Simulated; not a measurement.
# TaCl+ (sextet): correlated methods under varied settings

What do other methods and options give for TaCl+ (sextet) at this geometry, and how long do they take?

Computed with an electronic-structure code, Gaussian basis. Level: the settings change from run to run.

25 further runs of the same task are left out: 11 for a known fault of the program, 7 that didn't finish, 7 set aside as unsound or not needed.

### 1 The geometry

The geometry is a PBE0/def2-TZVP stationary point (not a proven minimum) of the parent state, kept for this charge and spin. No spin-orbit coupling is included. Elements past krypton take def2 core potentials.

2 atoms, charge 1, spin multiplicity 6.

Atoms are counted from 1 here; the program's logs count them from 0.

Bond lengths: Ta1–Cl2 2.292 Å.

### 2 MP2 on ROHF/def2-SVP

The input, in.yaml:

```yaml
crystal:
  periodic: [false, false, false]
  atoms:
    - {symbol: Ta, position_ang: [0.000000, 0.000000, 0.000000]}
    - {symbol: Cl, position_ang: [0.000000, 0.000000, 2.292200]}
basis:
  gaussian: {orbitals: def2-SVP}
total_charge: 1
magnetization: {spin_polarized: false, initial_magnetization: 5}
hamiltonian: {pseudopotentials: {relativity: none}}
correlation: {method: mp2, electrons: valence}
output: {forces: true}
```

Launch:

```
dft run in.yaml --threads 1 --pin off --events-out ev --progress --plain --max-ram 2393MiB
```

What it wrote, cut to the lines that bear on the results:

```text
Functional definition: HF
  name "HF"
  cite "Fock, Z. Phys. 61, 126 (1930) doi:10.1007/BF01340294"
  parent pbe
[...]
475 factors; integrals over basis functions are off by at most 1.2e-3 eV
[...]
mean field -14023.52397992 eV, -515.3550007760 hartree, gradient 4.4e-10 eV, S^2 8.750000; 18 other end points of the search recorded, 0 dependent functions left out
[...]
5 core orbitals not correlated: weight in the atoms' cores, before any rotation towards them, 1.000 or more for the frozen orbitals, at most 0.000 for the correlated occupied ones
reference -14023.52397992 eV, -515.3550007760 hartree; 12, 7 occupied and 33, 38 virtual orbitals, 475 factors
second order -7.15621192 eV of doubles, -0.17429732 eV of singles
[...]
Total energy: -14030.85448915 eV, -515.6243920216 hartree
Atom 0 at     0.000000     0.000000     0.000000 Å, force    -0.000000    -0.000000    -4.679269 eV/Å
Atom 1 at     0.000000     0.000000     2.292200 Å, force     0.000000     0.000000     4.679269 eV/Å
Dipole moment:     0.000000     0.000000     0.175614 e Å
```

It took 24 s on 1 thread of AMD EPYC, shared host.

### 3 MP2 on ROHF/def2-SVP

in.yaml: that of step 2 with these lines changed.

```diff
@@ -9,3 +9,2 @@
 magnetization: {spin_polarized: false, initial_magnetization: 5}
-hamiltonian: {pseudopotentials: {relativity: none}}
 correlation: {method: mp2, electrons: valence}
```

Same command.

What it wrote, cut to the lines that bear on the results:

```text
Functional definition: HF
  name "HF"
  cite "Fock, Z. Phys. 61, 126 (1930) doi:10.1007/BF01340294"
  parent pbe
[...]
475 factors; integrals over basis functions are off by at most 1.2e-3 eV
[...]
mean field -14023.52397992 eV, -515.3550007760 hartree, gradient 4.4e-10 eV, S^2 8.750000; 18 other end points of the search recorded, 0 dependent functions left out
[...]
5 core orbitals not correlated: weight in the atoms' cores, before any rotation towards them, 1.000 or more for the frozen orbitals, at most 0.000 for the correlated occupied ones
reference -14023.52397992 eV, -515.3550007760 hartree; 12, 7 occupied and 33, 38 virtual orbitals, 475 factors
second order -7.15621192 eV of doubles, -0.17429732 eV of singles
[...]
Total energy: -14030.85448915 eV, -515.6243920216 hartree
Atom 0 at     0.000000     0.000000     0.000000 Å, force    -0.000000    -0.000000    -4.679269 eV/Å
Atom 1 at     0.000000     0.000000     2.292200 Å, force     0.000000     0.000000     4.679269 eV/Å
Dipole moment:     0.000000     0.000000     0.175614 e Å
```

Wall time 21 s (1 thread of AMD EPYC, shared host).

### 4 HF/def2-SVP

in.yaml: that of step 3 with these lines changed.

```diff
@@ -9,3 +9,3 @@
 magnetization: {spin_polarized: false, initial_magnetization: 5}
-correlation: {method: mp2, electrons: valence}
-output: {forces: true}
+hamiltonian: {xc: hf}
+output: {orbitals: {seedname: orbitals}}
```

Same command.

What it wrote, cut to the lines that bear on the results:

```text
Functional definition: HF
  name "HF"
  cite "Fock, Z. Phys. 61, 126 (1930) doi:10.1007/BF01340294"
  parent pbe
[...]
475 factors; integrals over basis functions are off by at most 1.2e-3 eV
[...]
mean field -14023.52397992 eV, -515.3550007760 hartree, gradient 3.7e-6 eV, S^2 8.750000; 6 other end points of the search recorded, 0 dependent functions left out
reference -14023.52397992 eV, -515.3550007760 hartree; 17, 12 occupied and 33, 38 virtual orbitals, 475 factors
Total energy: -14023.52397992 eV, -515.3550007760 hartree
```

It took 6.5 s on 1 thread of AMD EPYC, shared host.

### 5 MP2 on UHF/def2-SVP

The input, in.yaml:

```yaml
crystal:
  periodic: [false, false, false]
  atoms:
    - {symbol: Ta, position_ang: [0.000000, 0.000000, 0.000000]}
    - {symbol: Cl, position_ang: [0.000000, 0.000000, 2.292200]}
basis:
  gaussian: {orbitals: def2-SVP, point_charges: [{charge: 1.00, position_ang: [4.323, 0.684, -0.545]}]}
total_charge: 1
magnetization: {spin_polarized: true, initial_magnetization: 5}
correlation: {method: mp2, electrons: all}
output: {forces: true}
```

Launched as before.

What it wrote, cut to the lines that bear on the results:

```text
Functional definition: HF
  name "HF"
  cite "Fock, Z. Phys. 61, 126 (1930) doi:10.1007/BF01340294"
  parent pbe
[...]
475 factors; integrals over basis functions are off by at most 1.2e-3 eV
[...]
mean field -14020.87987380 eV, -515.2578316684 hartree, gradient 6.9e-9 eV, S^2 8.761500; 18 other end points of the search recorded, 0 dependent functions left out
reference -14020.87987380 eV, -515.2578316684 hartree; 17, 12 occupied and 33, 38 virtual orbitals, 475 factors
second order -7.26278075 eV of doubles, -0.00000000 eV of singles
[...]
Total energy: -14028.14265455 eV, -515.5247339381 hartree
Atom 0 at     0.000000     0.000000     0.000000 Å, force    -0.346579    -0.054837    -4.545785 eV/Å
Atom 1 at     0.000000     0.000000     2.292200 Å, force    -0.097659    -0.015452     4.653572 eV/Å
Dipole moment:    -0.385939    -0.061065     0.262459 e Å
```

It took 23 s on 1 thread of AMD EPYC, shared host.

From the report: ⟨S²⟩ of the determinant 8.762 (pure sextet: 8.75).

### 6 CISD/def2-SVP

The input, in.yaml:

```yaml
crystal:
  periodic: [false, false, false]
  atoms:
    - {symbol: Ta, position_ang: [0.000000, 0.000000, 0.000000]}
    - {symbol: Cl, position_ang: [0.000000, 0.000000, 2.292200]}
basis:
  gaussian: {orbitals: def2-SVP}
total_charge: 1
magnetization: {spin_polarized: false, initial_magnetization: 5}
correlation: {active_space: {ras: {orbitals: [3, 5, 33], electrons: 11, max_holes: 2, max_particles: 2}, fixed_orbitals: true}}
accuracy: high
```

The command is unchanged.

What it wrote, cut to the lines that bear on the results:

```text
Functional definition: HF
  name "HF"
  cite "Fock, Z. Phys. 61, 126 (1930) doi:10.1007/BF01340294"
  parent pbe
[...]
931 factors; integrals over basis functions are off by at most 3.9e-9 eV
[...]
mean field -14023.52407033 eV, -515.3550040985 hartree, gradient 4.7e-8 eV, S^2 8.750000; 22 other end points of the search recorded, 0 dependent functions left out
reference -14023.52407033 eV, -515.3550040985 hartree; 17, 12 occupied and 33, 38 virtual orbitals, 931 factors
state -14027.95657928 eV, -515.5178957979 hartree
Total energy: -14027.95657928 eV, -515.5178957979 hartree
```

Wall time 65 s (1 thread of AMD EPYC, shared host).

From the report: 123,386 determinants.

### 7 BCCD(T) on UHF/def2-SVP

The input, in.yaml:

```yaml
crystal:
  periodic: [false, false, false]
  atoms:
    - {symbol: Ta, position_ang: [0.000000, 0.000000, 0.000000]}
    - {symbol: Cl, position_ang: [0.000000, 0.000000, 2.292200]}
basis:
  gaussian: {orbitals: def2-SVP}
total_charge: 1
magnetization: {spin_polarized: true, initial_magnetization: 5}
correlation: {method: bccd_t, electrons: outside_noble_gas}
```

Same command.

What it wrote, cut to the lines that bear on the results:

```text
Functional definition: HF
  name "HF"
  cite "Fock, Z. Phys. 61, 126 (1930) doi:10.1007/BF01340294"
  parent pbe
[...]
475 factors; integrals over basis functions are off by at most 1.2e-3 eV
[...]
mean field -14023.76181876 eV, -515.3637411922 hartree, gradient 8.0e-10 eV, S^2 8.761523; 36 other end points of the search recorded, 0 dependent functions left out
determinant -14023.76181876 eV, -515.3637411922 hartree, with singles and doubles -14028.29279937 eV, -515.5302516583 hartree
determinant -14023.75991919 eV, -515.3636713845 hartree, with singles and doubles -14028.29128212 eV, -515.5301959004 hartree
determinant -14023.63538851 eV, -515.3590949664 hartree, with singles and doubles -14028.23531841 eV, -515.5281392721 hartree
determinant -14023.47599383 eV, -515.3532373199 hartree, with singles and doubles -14028.07429556 eV, -515.5222217915 hartree
[...]
determinant -14023.75991919 eV, -515.3636713845 hartree, with singles and doubles -14028.29205392 eV, -515.5302242636 hartree
determinant -14023.63538851 eV, -515.3590949664 hartree, with singles and doubles -14028.24117980 eV, -515.5283546743 hartree
determinant -14023.47599383 eV, -515.3532373199 hartree, with singles and doubles -14028.08143300 eV, -515.5224840876 hartree
9 core orbitals not correlated: weight in the atoms' cores, before any rotation towards them, 0.993 or more for the frozen orbitals, at most 0.005 for the correlated occupied ones
reference -14023.76181876 eV, -515.3637411922 hartree; 8, 3 occupied and 33, 38 virtual orbitals, 475 factors
second order -3.91797587 eV of doubles, -0.00000000 eV of singles
cycle   1  -4.52867934 eV  change    3.0e-3 eV  update   1.7e-3
[...]
cycle   7  -4.52853999 eV  change   -6.7e-7 eV  update   1.0e-5
perturbative correction -0.07333606 eV, -0.0026950507 hartree
Total energy: -14028.36369481 eV, -515.5328570180 hartree
```

Run time: 74 s. Hardware: 1 thread of AMD EPYC, shared host.

From the report: ⟨S²⟩ of the determinant 8.762 (pure sextet: 8.75); correlation -4.6019 eV; largest double amplitude 0.04.

### 8 CCSD on UHF/def2-SVP

in.yaml: that of step 7 with these lines changed.

```diff
@@ -9,2 +9,3 @@
 magnetization: {spin_polarized: true, initial_magnetization: 5}
-correlation: {method: bccd_t, electrons: outside_noble_gas}
+correlation: {method: ccsd, electrons: valence}
+output: {forces: true}
```

The command is unchanged.

What it wrote, cut to the lines that bear on the results:

```text
Functional definition: HF
  name "HF"
  cite "Fock, Z. Phys. 61, 126 (1930) doi:10.1007/BF01340294"
  parent pbe
[...]
475 factors; integrals over basis functions are off by at most 1.2e-3 eV
[...]
mean field -14023.76181876 eV, -515.3637411922 hartree, gradient 8.0e-10 eV, S^2 8.761523; 36 other end points of the search recorded, 0 dependent functions left out
determinant -14023.76181876 eV, -515.3637411922 hartree, with singles and doubles -14031.38958707 eV, -515.6440565072 hartree
determinant -14023.75991919 eV, -515.3636713845 hartree, with singles and doubles -14031.38826879 eV, -515.6440080616 hartree
determinant -14023.63538851 eV, -515.3590949664 hartree, with singles and doubles -14031.33425970 eV, -515.6420232641 hartree
determinant -14023.47599383 eV, -515.3532373199 hartree, with singles and doubles -14031.17409484 eV, -515.6361373139 hartree
[...]
determinant -14023.47599383 eV, -515.3532373199 hartree, with singles and doubles -14031.17998637 eV, -515.6363538237 hartree
5 core orbitals not correlated: weight in the atoms' cores, before any rotation towards them, 1.000 or more for the frozen orbitals, at most 0.000 for the correlated occupied ones
reference -14023.76181876 eV, -515.3637411922 hartree; 12, 7 occupied and 33, 38 virtual orbitals, 475 factors
second order -7.03373810 eV of doubles, -0.00000000 eV of singles
cycle   1  -7.62866046 eV  change   -3.9e-7 eV  update   2.2e-6
[...]
cycle  18  -7.62866137 eV  change    1.4e-9 eV  update   4.5e-9
[...]
the multipliers restart with 30 DIIS vectors
Total energy: -14031.39048013 eV, -515.6440893267 hartree
Atom 0 at     0.000000     0.000000     0.000000 Å, force    -0.000000    -0.000000    -4.851547 eV/Å
Atom 1 at     0.000000     0.000000     2.292200 Å, force     0.000000     0.000000     4.851547 eV/Å
Dipole moment:    -0.000000     0.000000     0.185640 e Å
```

It took 3.4 min on 1 thread of AMD EPYC, shared host; peak memory 0.25 GiB.

From the report: ⟨S²⟩ of the determinant 8.762 (pure sextet: 8.75); correlation -7.6287 eV; T1 0.011; largest double amplitude 0.04.

### 9 All runs side by side

```tsv
level	correlated	functions	energy (eV)	time
MP2 on ROHF/def2-SVP	valence	50	-14030.8545	24 s
MP2 on ROHF/def2-SVP	valence	50	-14030.8545	21 s
HF/def2-SVP		50	-14023.5240	6.5 s
MP2 on UHF/def2-SVP (beside a point charge)	all	50	-14028.1427	23 s
CISD/def2-SVP	outside noble gas	50	-14027.9566	65 s
BCCD(T) on UHF/def2-SVP	outside noble gas	50	-14028.3637	74 s
CCSD on UHF/def2-SVP	valence	50	-14031.3905	3.4 min
```

### 10 Outcome

| quantity | value |
| --- | --- |
| runs | 7 |
| quickest | HF/def2-SVP, 6.5 s |
| slowest | CCSD on UHF/def2-SVP, 3.4 min |

In words: Total energies in different bases, with other cores or another treatment of relativity can't be set against each other. CCSD on UHF/def2-SVP took 32 times as long as HF/def2-SVP; the jobs differ in more than the method.
